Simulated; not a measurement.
# C2H5AlF2: a spread of methods and bases

How do the results and run time of C2H5AlF2 respond when the settings are drawn wide?

Program: an electronic-structure code, Gaussian basis. Level of theory: the settings change from run to run. These are calculated values, not measurements.

**1. The molecule**

The structure was relaxed beforehand with PBE0-D4 in a triple-zeta def2 set.

10 atoms, charge 0, spin multiplicity 1.

Atoms are counted from 1 here; the program's logs count them from 0.

Bond lengths: C1–C2 1.529 Å, C1–H6 1.093 Å, C1–H7 1.092 Å, C1–H8 1.092 Å, C2–Al3 1.937 Å, C2–H9 1.097 Å, C2–H10 1.097 Å, Al3–F4 1.645 Å, Al3–F5 1.645 Å. Angles: C2–C1–H6 111.4°, C2–C1–H7 111.8°, C2–C1–H8 111.8°, H6–C1–H7 107.4°, H6–C1–H8 107.4°, H7–C1–H8 106.8°, C1–C2–Al3 116.0°, C1–C2–H9 110.7°, C1–C2–H10 110.6°, Al3–C2–H9 107.2°, Al3–C2–H10 107.1°, H9–C2–H10 104.4°, C2–Al3–F4 122.2°, C2–Al3–F5 121.6°, F4–Al3–F5 116.2°.

**2. SPW92/def2-TZVPP**

Options: atoms shaken by 0.03 Å, a grid of angular degree 11, relativity set to none, the search for lower states set to light.

The input, in.yaml:

```yaml
crystal:
  periodic: [false, false, false]
  atoms:
    - {symbol: C, position_ang: [-0.413133, -0.953982, 0.852496]}
    - {symbol: C, position_ang: [0.303170, 0.317915, 0.439892]}
    - {symbol: Al, position_ang: [0.279666, 0.803552, -1.431073]}
    - {symbol: F, position_ang: [-0.497119, -0.095187, -2.539361]}
    - {symbol: F, position_ang: [0.941915, 2.187416, -2.032365]}
    - {symbol: H, position_ang: [-0.341921, -1.090433, 1.937261]}
    - {symbol: H, position_ang: [-0.046926, -1.851327, 0.336070]}
    - {symbol: H, position_ang: [-1.519300, -0.827039, 0.641711]}
    - {symbol: H, position_ang: [-0.029129, 1.214323, 1.005820]}
    - {symbol: H, position_ang: [1.368926, 0.244843, 0.690104]}
basis:
  gaussian: {orbitals: def2-TZVPP, final_grid: {core_spheres: 5, valence_spheres: 4, degree: 11}}
hamiltonian: {xc: {name: SPW92}, pseudopotentials: {relativity: none}}
scf: {lower_state_search: light}
```

Command:

```sh
> dft run in.yaml --threads 4 --pin off --events-out ev --progress --plain --max-ram 10444MiB
```

Log:

```text
Functional definition: SPW92
  name "SPW92"
  cite "Dirac, Proc. Camb. Phil. Soc. 26, 376 (1930) doi:10.1017/S0305004100016108"
  cite "Slater, Phys. Rev. 81, 385 (1951) doi:10.1103/PhysRev.81.385"
  cite "Perdew & Wang, Phys. Rev. B 45, 13244 (1992) doi:10.1103/PhysRevB.45.13244"
  exchange = slater_x
  correlation = pw_c
1236 factors; their error is unknown
mean field evaluation 1: about -14092.9147 eV, gradient 9.3e1 eV
mean field evaluation 2: about -14045.0303 eV, gradient 1.7e2 eV
mean field evaluation 4: about -14110.2577 eV, gradient 1.1e1 eV
mean field evaluation 8: about -14110.4870 eV, gradient 1.9e0 eV
mean field -14110.47051553 eV, -518.5502270252 hartree, gradient 1.2e-5 eV, S^2 0.000000; 0 other end points of the search recorded, 0 dependent functions left out
reference -14110.47055132 eV, -518.5502283405 hartree; 24, 24 occupied and 212, 212 virtual orbitals, 1236 factors
Total energy: -14110.47055132 eV, -518.5502283405 hartree
```

It took 1.2 s on 4 threads of Arm Neoverse V2, shared host; peak memory 0.51 GiB.

**3. B97/ANO-RCC-VTZP**

The input, in.yaml:

```yaml
crystal:
  periodic: [false, false, false]
  atoms:
    - {symbol: C, position_ang: [-0.440963, -0.925585, 0.852766]}
    - {symbol: C, position_ang: [0.324206, 0.337784, 0.458996]}
    - {symbol: Al, position_ang: [0.276641, 0.808493, -1.419709]}
    - {symbol: F, position_ang: [-0.504662, -0.115180, -2.534544]}
    - {symbol: F, position_ang: [1.021186, 2.160429, -1.988511]}
    - {symbol: H, position_ang: [-0.361490, -1.123230, 1.925251]}
    - {symbol: H, position_ang: [-0.064327, -1.807227, 0.329395]}
    - {symbol: H, position_ang: [-1.503836, -0.846824, 0.613462]}
    - {symbol: H, position_ang: [-0.043765, 1.205071, 1.020760]}
    - {symbol: H, position_ang: [1.380109, 0.255170, 0.745033]}
basis:
  gaussian: {orbitals: ANO-RCC-VTZP}
hamiltonian: {xc: {name: B97}}
output: {forces: true}
```

Same command.

Log, shortened:

```text
Functional definition: B97
  name "B97"
  cite "Becke, J. Chem. Phys. 107, 8554 (1997) doi:10.1063/1.475007"
[...]
      + integral(e_c_pw_opposite_spin*poly(b97_u_opposite, cos0, cos1, cos2))
1531 factors; their error is unknown
[...]
mean field -14208.75606621 eV, -522.1621543926 hartree, gradient 2.4e-5 eV, S^2 0.000000; 0 other end points of the search recorded, 0 dependent functions left out
[...]
reference -14208.75611091 eV, -522.1621560352 hartree; 24, 24 occupied and 200, 200 virtual orbitals, 1531 factors
Total energy: -14208.75611091 eV, -522.1621560352 hartree
Relativity: scalar
Atom 0 at    -0.440963    -0.925585     0.852766 Å, force    -0.142633    -0.238578     0.083168 eV/Å
Atom 1 at     0.324206     0.337784     0.458996 Å, force     0.144819     0.211912     0.020373 eV/Å
Atom 2 at     0.276641     0.808493    -1.419709 Å, force     0.007199    -0.083947     0.334523 eV/Å
Atom 3 at    -0.504662    -0.115180    -2.534544 Å, force    -0.226360    -0.267807    -0.320676 eV/Å
Atom 4 at     1.021186     2.160429    -1.988511 Å, force     0.218779     0.392642    -0.156109 eV/Å
Atom 5 at    -0.361490    -1.123230     1.925251 Å, force    -0.002793    -0.010339     0.019766 eV/Å
Atom 6 at    -0.064327    -1.807227     0.329395 Å, force     0.005633    -0.018362    -0.003351 eV/Å
Atom 7 at    -1.503836    -0.846824     0.613462 Å, force    -0.019299    -0.001620     0.001109 eV/Å
Atom 8 at    -0.043765     1.205071     1.020760 Å, force    -0.004680     0.015655     0.012632 eV/Å
Atom 9 at     1.380109     0.255170     0.745033 Å, force     0.019335     0.000445     0.008565 eV/Å
Dipole moment:     0.004149    -0.133191     0.482961 e Å
```

Wall time 9.5 s (4 threads of Arm Neoverse V2, shared host); peak memory 0.83 GiB.

Largest force 0.476 eV/Å, dipole 2.41 D.

**4. SVWN5/def2-TZVPP**

in.yaml, as its differences from that of step 3:

```diff
@@ -14,4 +14,4 @@
 basis:
-  gaussian: {orbitals: ANO-RCC-VTZP}
-hamiltonian: {xc: {name: B97}}
+  gaussian: {orbitals: def2-TZVPP}
+hamiltonian: {xc: {name: SVWN5}}
 output: {forces: true}
```

Launched as before.

Log, shortened:

```text
Functional definition: SVWN5
  name "SVWN5"
  cite "Dirac, Proc. Camb. Phil. Soc. 26, 376 (1930) doi:10.1017/S0305004100016108"
  cite "Slater, Phys. Rev. 81, 385 (1951) doi:10.1103/PhysRev.81.385"
  cite "Vosko, Wilk & Nusair, Can. J. Phys. 58, 1200 (1980) doi:10.1139/p80-159"
[...]
1236 factors; their error is unknown
[...]
mean field -14110.90499645 eV, -518.5661939046 hartree, gradient 1.9e-5 eV, S^2 0.000000; 0 other end points of the search recorded, 0 dependent functions left out
[...]
reference -14110.90504040 eV, -518.5661955197 hartree; 24, 24 occupied and 212, 212 virtual orbitals, 1236 factors
Total energy: -14110.90504040 eV, -518.5661955197 hartree
Atom 0 at    -0.440963    -0.925585     0.852766 Å, force     0.258868     0.447044    -0.198796 eV/Å
Atom 1 at     0.324206     0.337784     0.458996 Å, force    -0.280345    -0.356674    -0.224194 eV/Å
Atom 2 at     0.276641     0.808493    -1.419709 Å, force     0.001006    -0.030048     0.114131 eV/Å
Atom 3 at    -0.504662    -0.115180    -2.534544 Å, force     0.035799     0.037911     0.069951 eV/Å
Atom 4 at     1.021186     2.160429    -1.988511 Å, force    -0.037220    -0.069246     0.028871 eV/Å
Atom 5 at    -0.361490    -1.123230     1.925251 Å, force     0.023811    -0.041564     0.259555 eV/Å
Atom 6 at    -0.064327    -1.807227     0.329395 Å, force     0.080712    -0.214656    -0.128212 eV/Å
Atom 7 at    -1.503836    -0.846824     0.613462 Å, force    -0.254050     0.009142    -0.061548 eV/Å
Atom 8 at    -0.043765     1.205071     1.020760 Å, force    -0.074963     0.216390     0.100928 eV/Å
Atom 9 at     1.380109     0.255170     0.745033 Å, force     0.246383     0.001700     0.039313 eV/Å
Dipole moment:     0.002346    -0.137574     0.488626 e Å
```

Wall time 1.1 s (4 threads of Arm Neoverse V2, shared host); peak memory 0.27 GiB.

Largest force 0.554 eV/Å, dipole 2.44 D.

**5. wPBEh/def2-SVPD**

This run has charge -1, multiplicity 2.

in.yaml, as its differences from that of step 4:

```diff
@@ -14,4 +14,5 @@
 basis:
-  gaussian: {orbitals: def2-TZVPP}
-hamiltonian: {xc: {name: SVWN5}}
-output: {forces: true}
+  gaussian: {orbitals: def2-SVPD}
+total_charge: -1
+magnetization: {spin_polarized: true, initial_magnetization: 1}
+hamiltonian: {xc: {name: wPBEh}}
```

Launched as before.

Log, shortened:

```text
Functional definition: wPBEh
  name "wPBEh"
  cite "Heyd, Scuseria & Ernzerhof, J. Chem. Phys. 118, 8207 (2003) doi:10.1063/1.1564060"
  cite "Krukau, Vydrov, Izmaylov & Scuseria, J. Chem. Phys. 125, 224106 (2006) doi:10.1063/1.2404663"
  cite "Heyd & Scuseria, J. Chem. Phys. 120, 7274 (2004) doi:10.1063/1.1668634"
  cite "Ernzerhof & Perdew, J. Chem. Phys. 109, 3313 (1998) doi:10.1063/1.476928"
  cite "Perdew, Burke & Ernzerhof, Phys. Rev. Lett. 77, 3865 (1996) doi:10.1103/PhysRevLett.77.3865"
  parent pbe
[...]
1273 factors; their error is unknown
170 factors; integrals over basis functions are off by at most 4.0e-7 eV
[...]
mean field -14173.05890135 eV, -520.8503077802 hartree, gradient 1.6e-5 eV, S^2 0.750648; 4 other end points of the search recorded, 0 dependent functions left out
reference -14173.05895799 eV, -520.8503098619 hartree; 25, 24 occupied and 125, 126 virtual orbitals, 1273 factors
Total energy: -14173.05895799 eV, -520.8503098619 hartree
```

It took 4.8 s on 4 threads of Arm Neoverse V2, shared host; peak memory 0.53 GiB.

⟨S²⟩ 0.751.

**6. wB97M-V/6-31G**

Set apart from the defaults: coordinates scaled by 1.12, a point charge of 2.00 e beside it, the search for lower states set to light.

The input, in.yaml:

```yaml
crystal:
  periodic: [false, false, false]
  atoms:
    - {symbol: C, position_ang: [-0.493879, -1.036656, 0.955098]}
    - {symbol: C, position_ang: [0.363111, 0.378318, 0.514075]}
    - {symbol: Al, position_ang: [0.309838, 0.905512, -1.590074]}
    - {symbol: F, position_ang: [-0.565222, -0.129002, -2.838690]}
    - {symbol: F, position_ang: [1.143729, 2.419680, -2.227132]}
    - {symbol: H, position_ang: [-0.404869, -1.258018, 2.156282]}
    - {symbol: H, position_ang: [-0.072046, -2.024094, 0.368922]}
    - {symbol: H, position_ang: [-1.684297, -0.948442, 0.687078]}
    - {symbol: H, position_ang: [-0.049017, 1.349679, 1.143251]}
    - {symbol: H, position_ang: [1.545722, 0.285790, 0.834437]}
basis:
  gaussian: {orbitals: 6-31G, point_charges: [{charge: 2.00, position_ang: [6.233, -0.299, -0.799]}]}
hamiltonian: {xc: {name: wB97M-V}}
scf: {lower_state_search: light}
output: {forces: true}
```

Launched as before.

Log, shortened:

```text
Functional definition: wB97M-V
  name "wB97M-V"
  cite "Mardirossian & Head-Gordon, J. Chem. Phys. 144, 214110 (2016) doi:10.1063/1.4952647"
  cite "Becke, J. Chem. Phys. 107, 8554 (1997) doi:10.1063/1.475007"
  cite "Vydrov & Van Voorhis, J. Chem. Phys. 133, 244103 (2010) doi:10.1063/1.3521275"
  # Of w^i u^j: cxij and so on, Table III.
[...]
  gx(w, u) = 1 - cx + cx01*u + cx10*w
  gss(w, u) = css00 + css04*u^4 + css10*w + css20*w^2 + css43*w^4*u^3
  gos(w, u) = cos00 + cos10*w + (cos20 + cos21*u)*w^2 + (cos60 + cos61*u)*w^6
[...]
      + integral(e_c_pw_mod_opposite_spin*gos(b97_w_opposite, b97_u_opposite)) + vv10(b, c)
707 factors; integrals over basis functions are off by at most 2.2e-4 eV
284 factors; integrals over basis functions are off by at most 5.6e-6 eV
[...]
Atom 0 at    -0.493879    -1.036656     0.955098 Å, force    -0.273156    -0.441660    -0.021724 eV/Å
Atom 1 at     0.363111     0.378318     0.514075 Å, force     0.374212     0.199267     1.022282 eV/Å
Atom 2 at     0.309838     0.905512    -1.590074 Å, force    -0.999512     0.115957    -0.533502 eV/Å
Atom 3 at    -0.565222    -0.129002    -2.838690 Å, force     1.636480     1.675255     1.936613 eV/Å
Atom 4 at     1.143729     2.419680    -2.227132 Å, force    -0.933274    -2.499072     0.961998 eV/Å
Atom 5 at    -0.404869    -1.258018     2.156282 Å, force    -0.135978     0.766297    -3.097824 eV/Å
Atom 6 at    -0.072046    -2.024094     0.368922 Å, force    -0.991743     2.605630     1.414787 eV/Å
Atom 7 at    -1.684297    -0.948442     0.687078 Å, force     3.154525    -0.053829     0.641662 eV/Å
Atom 8 at    -0.049017     1.349679     1.143251 Å, force     0.946952    -2.510529    -1.629522 eV/Å
Atom 9 at     1.545722     0.285790     0.834437 Å, force    -2.823051     0.092057    -0.663571 eV/Å
Dipole moment:    -0.303412    -0.209000     0.726650 e Å
```

Run time: 3.5 s. Hardware: 4 threads of Arm Neoverse V2, shared host.

Largest force 3.220 eV/Å, dipole 3.91 D.

(Continued in part 2 of 2.)
